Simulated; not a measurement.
# C3H9InO: a spread of methods and bases

Aim: run C3H9InO under a spread of inputs, and see what each costs and gives.

Method: the settings change from run to run; program: unnamed code, Gaussian basis.

## 1. The molecule

The geometry comes from an earlier relaxation with PBE0-D4 in a triple-zeta def2 set; it is a stationary point, not always the lowest conformer. In takes a core potential in def2 sets; no spin-orbit term is included.

SMILES `C[O][In]([CH3])[CH3]`, 14 atoms, charge 0, spin multiplicity 1.

Atoms are counted from 1 here; the program's logs count them from 0.

Bond lengths: C1–O2 1.393 Å, C1–H6 1.099 Å, C1–H7 1.102 Å, C1–H8 1.099 Å, O2–In3 2.005 Å, In3–C4 2.144 Å, In3–C5 2.135 Å, C4–H9 1.090 Å, C4–H10 1.091 Å, C4–H11 1.091 Å, C5–H12 1.090 Å, C5–H13 1.091 Å, C5–H14 1.091 Å. Angles: O2–C1–H6 110.8°, O2–C1–H7 113.9°, O2–C1–H8 110.8°, H6–C1–H7 107.0°, H6–C1–H8 107.1°, H7–C1–H8 107.0°, C1–O2–In3 124.6°, O2–In3–C4 111.8°, O2–In3–C5 108.5°, C4–In3–C5 139.7°, In3–C4–H9 111.5°, In3–C4–H10 109.5°, In3–C4–H11 109.4°, H9–C4–H10 109.1°, H9–C4–H11 109.1°, H10–C4–H11 108.2°, In3–C5–H12 108.4°, In3–C5–H13 110.7° and more.

## 2. PBE0-DH/def2-SVPD

Options: charge +1, multiplicity 2, finite nuclei, relativity set to scalar.

in.yaml

```yaml
crystal:
  periodic: [false, false, false]
  atoms:
    - {symbol: C, position_ang: [-1.733228, 0.939028, 1.363983]}
    - {symbol: O, position_ang: [-0.694698, 0.010107, 1.366944]}
    - {symbol: In, position_ang: [0.502904, -0.361946, -0.197233]}
    - {symbol: C, position_ang: [-0.006088, 0.844250, -1.894942]}
    - {symbol: C, position_ang: [1.909209, -1.864236, 0.370168]}
    - {symbol: H, position_ang: [-1.574191, 1.703872, 2.137204]}
    - {symbol: H, position_ang: [-1.854402, 1.470498, 0.406146]}
    - {symbol: H, position_ang: [-2.693194, 0.450819, 1.583631]}
    - {symbol: H, position_ang: [0.634050, 0.622333, -2.748212]}
    - {symbol: H, position_ang: [-1.045971, 0.662354, -2.171387]}
    - {symbol: H, position_ang: [0.098241, 1.899157, -1.635537]}
    - {symbol: H, position_ang: [1.700392, -2.161133, 1.397535]}
    - {symbol: H, position_ang: [1.828586, -2.734507, -0.282639]}
    - {symbol: H, position_ang: [2.928371, -1.480588, 0.304330]}
basis:
  gaussian: {orbitals: def2-SVPD, nuclear_model: gaussian}
total_charge: 1
magnetization: {spin_polarized: true, initial_magnetization: 1}
hamiltonian: {xc: {name: PBE0-DH}, pseudopotentials: {relativity: scalar}}
```

The run is started by

```
$ dft run in.yaml --threads 4 --pin off --events-out ev --progress --plain --max-ram 10444MiB
```

Standard output:

```text
Functional definition: PBE0-DH
  name "PBE0-DH"
  cite "Brémond & Adamo, J. Chem. Phys. 135, 024106 (2011) doi:10.1063/1.3604569"
  cite "Perdew, Burke & Ernzerhof, Phys. Rev. Lett. 77, 3865 (1996) doi:10.1103/PhysRevLett.77.3865"
  parameter a = 1/2
  parameter c = 1/8
  exchange = (1 - a)*pbe_x + a*exact_x
  correlation = (1 - c)*pbe_c + c*(mp2_os + mp2_ss)
1966 factors; integrals over basis functions are off by at most 1.2e-3 eV
mean field evaluation 1: about -10442.2310 eV, gradient 5.4e1 eV
mean field evaluation 2: about -10442.4097 eV, gradient 5.4e1 eV
mean field evaluation 4: about -10452.1092 eV, gradient 2.6e1 eV
mean field evaluation 8: about -10455.4519 eV, gradient 1.9e0 eV
mean field evaluation 16: about -10455.9385 eV, gradient 1.1e0 eV
mean field evaluation 32: about -10456.0762 eV, gradient 1.1e-2 eV
mean field evaluation 64: about -10443.9009 eV, gradient 5.0e1 eV
mean field -10456.07621659 eV, -384.2537135766 hartree, gradient 3.5e-6 eV, S^2 0.756949; 5 other end points of the search recorded, 0 dependent functions left out
8 core orbitals not correlated: weight in the atoms' cores, before any rotation towards them, 1.000 or more for the frozen orbitals, at most 0.000 for the correlated occupied ones
reference -10456.07624707 eV, -384.2537146966 hartree; 20, 19 occupied and 159, 160 virtual orbitals, 1966 factors
second order -23.86132681 eV of doubles, -0.00000000 eV of singles
Total energy: -10459.05891292 eV, -384.3633256450 hartree
Relativity: scalar
```

Wall time 11 s (4 threads of AMD EPYC 9R45, shared host); peak memory 0.79 GiB.

⟨S²⟩ 0.757.

## 3. PBE/def2-mTZVP

This run has charge -1, multiplicity 2, the search for lower states set to full.

in.yaml, as its differences from that of step 2:

```diff
@@ -18,5 +18,7 @@
 basis:
-  gaussian: {orbitals: def2-SVPD, nuclear_model: gaussian}
-total_charge: 1
+  gaussian: {orbitals: def2-mTZVP}
+total_charge: -1
 magnetization: {spin_polarized: true, initial_magnetization: 1}
-hamiltonian: {xc: {name: PBE0-DH}, pseudopotentials: {relativity: scalar}}
+hamiltonian: {xc: {name: PBE}}
+scf: {lower_state_search: full}
+output: {forces: true}
```

The command is unchanged.

Standard output (excerpt; [...] marks lines left out):

```text
Functional definition: PBE
  name "PBE"
  cite "Perdew, Burke & Ernzerhof, Phys. Rev. Lett. 77, 3865 (1996) doi:10.1103/PhysRevLett.77.3865"
  parent pbe
[...]
1464 factors; their error is unknown
[...]
mean field -10472.87772614 eV, -384.8711576640 hartree, gradient 1.9e-5 eV, S^2 0.751556; 9 other end points of the search recorded, 0 dependent functions left out
[...]
reference -10472.87780145 eV, -384.8711604316 hartree; 29, 28 occupied and 115, 116 virtual orbitals, 1464 factors
Total energy: -10472.87780145 eV, -384.8711604316 hartree
Atom 0 at    -1.733228     0.939028     1.363983 Å, force     0.548552    -0.455161    -0.078720 eV/Å
Atom 1 at    -0.694698     0.010107     1.366944 Å, force    -0.874320     0.223032     1.248803 eV/Å
Atom 2 at     0.502904    -0.361946    -0.197233 Å, force     0.622110    -0.184857    -0.845149 eV/Å
[...]
Atom 4 at     1.909209    -1.864236     0.370168 Å, force     0.427970    -0.303639    -0.117811 eV/Å
Atom 5 at    -1.574191     1.703872     2.137204 Å, force    -0.013965     0.413620     0.309877 eV/Å
Atom 6 at    -1.854402     1.470498     0.406146 Å, force    -0.101093     0.216794    -0.286337 eV/Å
Atom 7 at    -2.693194     0.450819     1.583631 Å, force    -0.495264    -0.126246     0.071404 eV/Å
Atom 8 at     0.634050     0.622333    -2.748212 Å, force     0.174425    -0.062157    -0.238788 eV/Å
Atom 9 at    -1.045971     0.662354    -2.171387 Å, force    -0.174098    -0.030620    -0.153871 eV/Å
Atom 10 at     0.098241     1.899157    -1.635537 Å, force     0.054327     0.215929    -0.046505 eV/Å
Atom 11 at     1.700392    -2.161133     1.397535 Å, force    -0.038154    -0.102588     0.279691 eV/Å
Atom 12 at     1.828586    -2.734507    -0.282639 Å, force    -0.023099    -0.217455    -0.034765 eV/Å
Atom 13 at     2.928371    -1.480588     0.304330 Å, force     0.196771     0.032052     0.083624 eV/Å
Dipole moment:     0.013690     0.098138    -0.240916 e Å
```

Wall time 4.3 s (4 threads of AMD EPYC 9R45, shared host).

Largest force 1.541 eV/Å, ⟨S²⟩ 0.752.

## 4. wB97X-V/def2-TZVP

Options: atoms shaken by 0.15 Å.

in.yaml

```yaml
crystal:
  periodic: [false, false, false]
  atoms:
    - {symbol: C, position_ang: [-1.929293, 0.768308, 1.548885]}
    - {symbol: O, position_ang: [-0.761699, -0.040345, 1.501252]}
    - {symbol: In, position_ang: [0.477393, -0.283624, -0.385613]}
    - {symbol: C, position_ang: [0.052140, 0.770483, -1.770923]}
    - {symbol: C, position_ang: [1.860221, -1.939539, 0.224386]}
    - {symbol: H, position_ang: [-1.740056, 1.774909, 2.353740]}
    - {symbol: H, position_ang: [-1.935412, 1.514234, 0.376702]}
    - {symbol: H, position_ang: [-2.445227, 0.107865, 1.640298]}
    - {symbol: H, position_ang: [0.740242, 0.722782, -2.994244]}
    - {symbol: H, position_ang: [-0.946932, 0.652333, -2.201812]}
    - {symbol: H, position_ang: [0.031216, 1.578514, -1.689904]}
    - {symbol: H, position_ang: [1.698671, -1.976673, 1.359698]}
    - {symbol: H, position_ang: [1.851687, -2.912272, -0.226050]}
    - {symbol: H, position_ang: [3.106053, -1.489030, 0.203996]}
basis:
  gaussian: {orbitals: def2-TZVP}
hamiltonian: {xc: {name: wB97X-V}}
```

Same command.

Standard output (excerpt; [...] marks lines left out):

```text
Functional definition: wB97X-V
  name "wB97X-V"
  cite "Mardirossian & Head-Gordon, Phys. Chem. Chem. Phys. 16, 9904 (2014) doi:10.1039/C3CP54374A"
  cite "Becke, J. Chem. Phys. 107, 8554 (1997) doi:10.1063/1.475007"
  cite "Vydrov & Van Voorhis, J. Chem. Phys. 133, 244103 (2010) doi:10.1063/1.3521275"
[...]
      + integral(e_c_pw_opposite_spin*poly(b97_u_opposite, cos0, cos1)) + vv10(b, c)
1539 factors; their error is unknown
420 factors; integrals over basis functions are off by at most 1.1e-5 eV
[...]
mean field -10469.19376256 eV, -384.7357744995 hartree, gradient 5.0e-5 eV, S^2 0.000000; 0 other end points of the search recorded, 0 dependent functions left out
reference -10469.19375953 eV, -384.7357743882 hartree; 28, 28 occupied and 200, 200 virtual orbitals, 1539 factors
Total energy: -10469.19375953 eV, -384.7357743882 hartree
```

Run time: 3.3 s. Hardware: 4 threads of AMD EPYC 9R45, shared host; peak memory 0.65 GiB.

## 5. PBEsol/ANO-RCC-VTZP

Options: D3(BJ) dispersion.

in.yaml

```yaml
crystal:
  periodic: [false, false, false]
  atoms:
    - {symbol: C, position_ang: [-1.733228, 0.939028, 1.363983]}
    - {symbol: O, position_ang: [-0.694698, 0.010107, 1.366944]}
    - {symbol: In, position_ang: [0.502904, -0.361946, -0.197233]}
    - {symbol: C, position_ang: [-0.006088, 0.844250, -1.894942]}
    - {symbol: C, position_ang: [1.909209, -1.864236, 0.370168]}
    - {symbol: H, position_ang: [-1.574191, 1.703872, 2.137204]}
    - {symbol: H, position_ang: [-1.854402, 1.470498, 0.406146]}
    - {symbol: H, position_ang: [-2.693194, 0.450819, 1.583631]}
    - {symbol: H, position_ang: [0.634050, 0.622333, -2.748212]}
    - {symbol: H, position_ang: [-1.045971, 0.662354, -2.171387]}
    - {symbol: H, position_ang: [0.098241, 1.899157, -1.635537]}
    - {symbol: H, position_ang: [1.700392, -2.161133, 1.397535]}
    - {symbol: H, position_ang: [1.828586, -2.734507, -0.282639]}
    - {symbol: H, position_ang: [2.928371, -1.480588, 0.304330]}
basis:
  gaussian: {orbitals: ANO-RCC-VTZP}
hamiltonian: {xc: {name: PBEsol}, dispersion: d3bj}
output: {forces: true}
```

Same command.

Standard output (excerpt; [...] marks lines left out):

```text
Functional definition: PBEsol
  name "PBEsol"
  cite "Perdew et al., Phys. Rev. Lett. 100, 136406 (2008) doi:10.1103/PhysRevLett.100.136406"
  cite "Perdew, Burke & Ernzerhof, Phys. Rev. Lett. 77, 3865 (1996) doi:10.1103/PhysRevLett.77.3865"
  parent pbesol
[...]
1998 factors; their error is unknown
[...]
mean field -165223.04774193 eV, -6071.8350123117 hartree, gradient 2.9e-5 eV, S^2 0.000000; 0 other end points of the search recorded, 0 dependent functions left out
[...]
reference -165223.04784372 eV, -6071.8350160527 hartree; 42, 42 occupied and 272, 272 virtual orbitals, 1998 factors
Total energy: -165223.15609821 eV, -6071.8389943315 hartree
Relativity: scalar
Atom 0 at    -1.733228     0.939028     1.363983 Å, force     0.039434    -0.001977    -0.075939 eV/Å
Atom 1 at    -0.694698     0.010107     1.366944 Å, force     0.179064    -0.229492     0.157110 eV/Å
[...]
Atom 4 at     1.909209    -1.864236     0.370168 Å, force    -0.185359     0.184452    -0.045550 eV/Å
Atom 5 at    -1.574191     1.703872     2.137204 Å, force     0.049781     0.207812     0.221376 eV/Å
Atom 6 at    -1.854402     1.470498     0.406146 Å, force    -0.038810     0.155993    -0.274668 eV/Å
Atom 7 at    -2.693194     0.450819     1.583631 Å, force    -0.263919    -0.143586     0.066215 eV/Å
Atom 8 at     0.634050     0.622333    -2.748212 Å, force     0.184680    -0.083464    -0.200762 eV/Å
Atom 9 at    -1.045971     0.662354    -2.171387 Å, force    -0.279334    -0.060720    -0.056988 eV/Å
Atom 10 at     0.098241     1.899157    -1.635537 Å, force     0.031986     0.275115     0.088769 eV/Å
Atom 11 at     1.700392    -2.161133     1.397535 Å, force    -0.073772    -0.065145     0.278785 eV/Å
Atom 12 at     1.828586    -2.734507    -0.282639 Å, force    -0.046260    -0.209996    -0.186630 eV/Å
Atom 13 at     2.928371    -1.480588     0.304330 Å, force     0.252053     0.129417    -0.027483 eV/Å
Dipole moment:     0.205652     0.005863    -0.423584 e Å
```

Run time: 4.9 s. Hardware: 4 threads of AMD EPYC 9R45, shared host; peak memory 0.83 GiB.

Largest force 0.331 eV/Å, dipole 2.26 D.

(Continued in part 2 of 2.)
